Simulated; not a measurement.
# BiTe: response to strain

BiTe is deformed so: zz strain of -2 %. What stress and forces result, by LAPW, PAW and all-electron datasets made for the crystal?

Program: an electronic-structure code. Level of theory: DFT LDA, scalar-relativistic. These are calculated values, not measurements.

## 1. The starting structure

Symmetry: Fm-3m, No. 225, cubic system. Conventional cell: a = 6.470 Å, b = 6.470 Å, c = 6.470 Å, α = 90.00°, β = 90.00°, γ = 90.00°. Bi (site symmetry m-3m) is surrounded by 6 Te at 3.23 to 3.24 Å. Around Te (site symmetry m-3m) lie 6 Bi at 3.23 to 3.24 Å.

As a file:

```
Bi Te
1.0
     0.00000    3.23500    3.23500
     3.23500    0.00000    3.23500
     3.23500    3.23500    0.00000
Bi Te
1 1
Cartesian
  0.0000 0.0000 0.0000
  3.2350 3.2350 3.2350
```

Atoms are numbered in the order of the input: Bi1, Te2.

## 2. After the deformation

Space group Fm-3m before, I4/mmm after.

## 3. LAPW, all electrons

input.yaml reads:

```yaml
crystal:
  lattice:
    - [0.0, 3.235, 3.1703]
    - [3.235, 0.0, 3.1703]
    - [3.235, 3.235, 0.0]
  atoms:
    - { symbol: Bi, position: [0.0, 0.0, 0.0] }
    - { symbol: Te, position: [0.5, 0.5, 0.5] }
kpoints:
  mp_grid: { grid: [10, 10, 10] }
  band_path:
    path:
      - [0.0, 0.0, 0.0]
      - [0.0, 0.5, 0.5]
      - [0.25, 0.75, 0.5]
      - [0.0, 0.5, 0.0]
      - [0.0, 0.0, 0.0]
      - [0.5, 0.5, 0.0]
      - [0.3801541025, 0.6198458975, 0.0]
      - [-0.3801541025, 0.3801541025, 0.0]
      - [0.0, 0.0, 0.0]
    npoints: 5
scf:
  occupations: { method: fermi_dirac, width: 0.08 }
hamiltonian:
  xc: lda
  pseudopotentials: { kind: all_electron, lapw: { basis_error: 0.0005 } }
output:
  forces: true
  stress: true
  eigenvalues: true
```

The run is started by

```
$ dft run input.yaml --threads 1 --pin off --max-ram 3072MiB --backend cpu --events-out ev --progress --plain --runs-dir out
```

Standard output, cut to the lines that bear on the results:

```text
LAPW: plane waves up to 7.295 Å⁻¹, error target 5.0e-4 eV per atom; small_component_spin mean_spin; Te in spheres of 1.556 Å, 24 of its electrons in bands, Dirac shells []; Bi in spheres of 1.614 Å, 37 of its electrons in bands, Dirac shells []
[...]
Pseudopotentials: kind: all_electron
Pseudopotential: Bi, LAPW, valence charge 37, Koelling and Harmon's equation, gaussian nucleus
Pseudopotential: Te, LAPW, valence charge 24, Koelling and Harmon's equation, gaussian nucleus
Functional definition: SPW92
[...]
Crystal: 2 atoms, lattice volume = 66.356 Å³
Basis set: ecut = 202.747351951266 eV, 427 PW (Γ), exchange–correlation at level 2
Bands: 37, of which v1, the nominal top of the filled ones, is band 31 counted from 1 (30 counted from 0)
Symmetry: 16 space group operations
Space group: I4/mmm (ITA 139), of the structure as read, at distance tolerance 4.0e-5 Å
k-points: 102 of 1000
[...]
SCF iter   1: F=—  HF=-770127.470171 eV  |F-HF|=—  |Δ(HF+E_count)|=         —  Δρ=9.40e-3  dr2=1.04e-1  ethr=1.70e-4  ⟨swp⟩=3.0  Hψ=24015  notcnv=0
[...]
SCF iter   7: F=-770127.438611 eV  HF=-770127.438611 eV  |F-HF|=3.73e-9  |Δ(HF+E_count)|=   7.96e-8  Δρ=4.45e-6  dr2=1.18e-8  ethr=1.77e-10  ⟨swp⟩=2.0  Hψ=11109  notcnv=0
[...]
NSCF: frozen V_eff on 41 k-points
SCF converged after 7 iterations
Free energy (F): -770127.438611 eV
[...]
E sigma→0 (E₀):  -770127.423857 eV
Entropy (-TS):   -0.029507 eV (-14.753 meV/atom)
Fermi energy:    12.732382 eV
[...]
--- Forces (eV/Å), atoms counted from 1 ---
  atom   1  Bi     0.00000000     0.00000000    -0.00000000
  atom   2  Te    -0.00000000     0.00000000     0.00000000
[...]
--- Stress (GPa, compression-positive) ---
       -2.339303       0.000000       0.000000
        0.000000      -2.339303       0.000000
        0.000000       0.000000      -0.742034
  P = ⅓ Tr σ = -1.8069 GPa (-18.069 kbar)
--- Band table (eV; the first three rows and the last of 102) ---
[...]
```

It took 30 s on 1 thread of Intel Xeon Platinum 8488C (Sapphire Rapids), shared host; peak memory 0.6 GiB.

Result: pressure -1.81 GPa; no gap.

## 4. PAW on the default files

input.yaml reads:

```yaml
crystal:
  lattice:
    - [0.0, 3.235, 3.1703]
    - [3.235, 0.0, 3.1703]
    - [3.235, 3.235, 0.0]
  atoms:
    - { symbol: Bi, position: [0.0, 0.0, 0.0] }
    - { symbol: Te, position: [0.5, 0.5, 0.5] }
kpoints:
  mp_grid: { grid: [10, 10, 10] }
scf:
  occupations: { method: fermi_dirac, width: 0.08 }
hamiltonian:
  xc: lda
  pseudopotentials: { kind: paw }
output:
  forces: true
  stress: true
  eigenvalues: true
  efg: { contact_densities: true }
```

The run is started by

```
$ dft run input.yaml --threads 1 --pin off --max-ram 3072MiB --backend cpu --events-out ev --progress --plain --runs-dir out
```

Standard output, cut to the lines that bear on the results:

```text
Te, Bi: output.efg is read without spin–orbit coupling, which moves field gradients at and beside such atoms by some per cent and up to a factor of two; PAW files take it under magnetization.noncollinear and magnetization.spin_orbit
[...]
Pseudopotentials: kind: paw
Pseudopotential: Bi, paw, valence charge 15, recommended cutoff 420 eV (normal)
Pseudopotential: Te, paw, valence charge 16, recommended cutoff 420 eV (normal)
[... 1 set-up line as earlier in the session ...]
[...]
Crystal: 2 atoms, lattice volume = 66.356 Å³
Basis set: ecut = 420 eV, 1307 PW (Γ)
Bands: 20, of which v1, the nominal top of the filled ones, is band 16 counted from 1 (15 counted from 0)
[... 2 set-up lines as earlier in the session ...]
k-points: 102 of 1000
[...]
  atom   2  Te     0.00000000     0.00000000     0.00000000
[...]
--- Stress (GPa, compression-positive) ---
       -2.360946       0.000000       0.000000
        0.000000      -2.360946       0.000000
        0.000000       0.000000      -0.765302
  P = ⅓ Tr σ = -1.8291 GPa (-18.291 kbar)
--- PAW observables at the nuclei: V_zz in 10²¹ V/m², potentials from the cell's mean, atoms counted from 1 ---
  atom   1  Bi V_zz =    +4.032181   η = 0.0000   by run symmetry: allowed
            electrostatic potential = -17830.008918 V   contact ρ = 17837642.965499 e/Å³
  atom   2  Te V_zz =    +0.785876   η = 0.0000   by run symmetry: allowed
            electrostatic potential = -8649.164180 V   contact ρ = 1462996.829831 e/Å³
--- Band table (eV; the first three rows and the last of 102) ---
  k-point 0: bands = ["-27.3946", "-27.3888", "-27.3888", "-27.3862", "-27.3834", "-13.2436", "-13.2305", "-13.2305", "-13.2271", "-13.2186", "-3.9169", "1.6223", "7.0304", "7.3074", "7.3074", "11.7925", "11.7925", "12.2721", "14.4530", "14.4530"]
[...]
```

Run time: 7.5 s. Hardware: 1 thread of Intel Xeon Platinum 8488C (Sapphire Rapids), shared host; peak memory 0.5 GiB.

In short: pressure -1.83 GPa; no gap; Vzz Bi1 4.03 (η = 0.00), Te2 0.79 (η = 0.00) (10²¹ V/m²).

## 5. All-electron PAW on datasets made for the crystal

input.yaml, as its differences from that of step 4:

```diff
@@ -14,3 +14,3 @@
   xc: lda
-  pseudopotentials: { kind: paw }
+  pseudopotentials: { kind: all_electron, datasets: crystal }
 output:
```

The run is started by

```
$ dft run input.yaml --threads 1 --pin off --max-ram 3072MiB --backend cpu --events-out ev --progress --plain --runs-dir out
```

Standard output, cut to the lines that bear on the results:

```text
[...]
Te, Bi: output.efg is read without spin–orbit coupling, which moves field gradients at and beside such atoms by some per cent and up to a factor of two; PAW files take it under magnetization.noncollinear and magnetization.spin_orbit
[...]
[... 1 set-up line as earlier in the session ...]
Pseudopotential: Bi, paw, valence charge 15, recommended cutoff 240 eV (normal), Koelling and Harmon's equation, gaussian nucleus
Pseudopotential: Te, paw, valence charge 16, recommended cutoff 240 eV (normal), Koelling and Harmon's equation, gaussian nucleus
[... 1 set-up line as earlier in the session ...]
[...]
Crystal: 2 atoms, lattice volume = 66.356 Å³
Basis set: ecut = 240 eV, 537 PW (Γ)
Bands: 15, of which v1, the nominal top of the filled ones, is band 11 counted from 1 (10 counted from 0)
[... 2 set-up lines as earlier in the session ...]
[...]
  atom   2  Te    -0.00000000     0.00000000     0.00000000
[...]
--- Stress (GPa, compression-positive) ---
       -2.340536       0.000000       0.000000
        0.000000      -2.340536       0.000000
        0.000000       0.000000      -0.743264
  P = ⅓ Tr σ = -1.8081 GPa (-18.081 kbar)
  It holds what live shells' own plane waves past their cutoff add
--- PAW observables at the nuclei: V_zz in 10²¹ V/m², potentials from the cell's mean, atoms counted from 1 ---
  atom   1  Bi V_zz =    +4.019071   η = 0.0000   by run symmetry: allowed
            electrostatic potential = -17822.952961 V   contact ρ = 17824467.380703 e/Å³
  atom   2  Te V_zz =    +0.774743   η = 0.0000   by run symmetry: allowed
            electrostatic potential = -8644.981656 V   contact ρ = 1462801.801448 e/Å³
--- Band table (eV; the first three rows and the last of 102) ---
  k-point 0: bands = ["-10.2950", "-10.2818", "-10.2818", "-10.2798", "-10.2709", "-0.9550", "4.5863", "9.9916", "10.2682", "10.2682", "14.7536", "14.7536", "15.2336", "17.4140"]
[...]
```

Run time: 12 s. Hardware: 1 thread of Intel Xeon Platinum 8488C (Sapphire Rapids), shared host; peak memory 0.65 GiB.

This run gives: pressure -1.81 GPa; no gap; Vzz Bi1 4.02 (η = 0.00), Te2 0.77 (η = 0.00) (10²¹ V/m²).

## 6. Side by side

Stress (GPa, compression positive):

| method | xx | yy | zz | yz | xz | xy |
| --- | --- | --- | --- | --- | --- | --- |
| LAPW | -2.34 | -2.34 | -0.74 | 0.00 | 0.00 | 0.00 |
| PAW | -2.36 | -2.36 | -0.77 | 0.00 | 0.00 | 0.00 |
| crystal datasets | -2.34 | -2.34 | -0.74 | 0.00 | 0.00 | 0.00 |

| method | pressure (GPa) | Vzz Bi1 (10²¹ V/m²) | Vzz Te2 (10²¹ V/m²) | SCF cycles, all passes |
| --- | --- | --- | --- | --- |
| LAPW | -1.81 | – | – | 7 |
| PAW | -1.83 | 4.03 | 0.79 | 6 |
| crystal datasets | -1.81 | 4.02 | 0.77 | 8 |

## 7. Summary of results

| quantity | value |
| --- | --- |
| pressure | LAPW -1.81, PAW -1.83, crystal datasets -1.81 GPa |
| largest shear or deviatoric stress (LAPW) | 1.06 GPa |

**Reading.** The largest part of the stress beyond the pressure is 1.06 GPa in size, in the zz component; the atoms are carried along and not relaxed. No run of the undeformed cell stands beside it, so the pressure holds what the given cell had before the change. PAW: stress within 0.02 GPa of LAPW. Crystal datasets: stress within 0.01 GPa of LAPW. Spin-orbit coupling is left out, though the cell holds Bi; in elements this heavy it can shift bands and gaps by tenths of an eV.
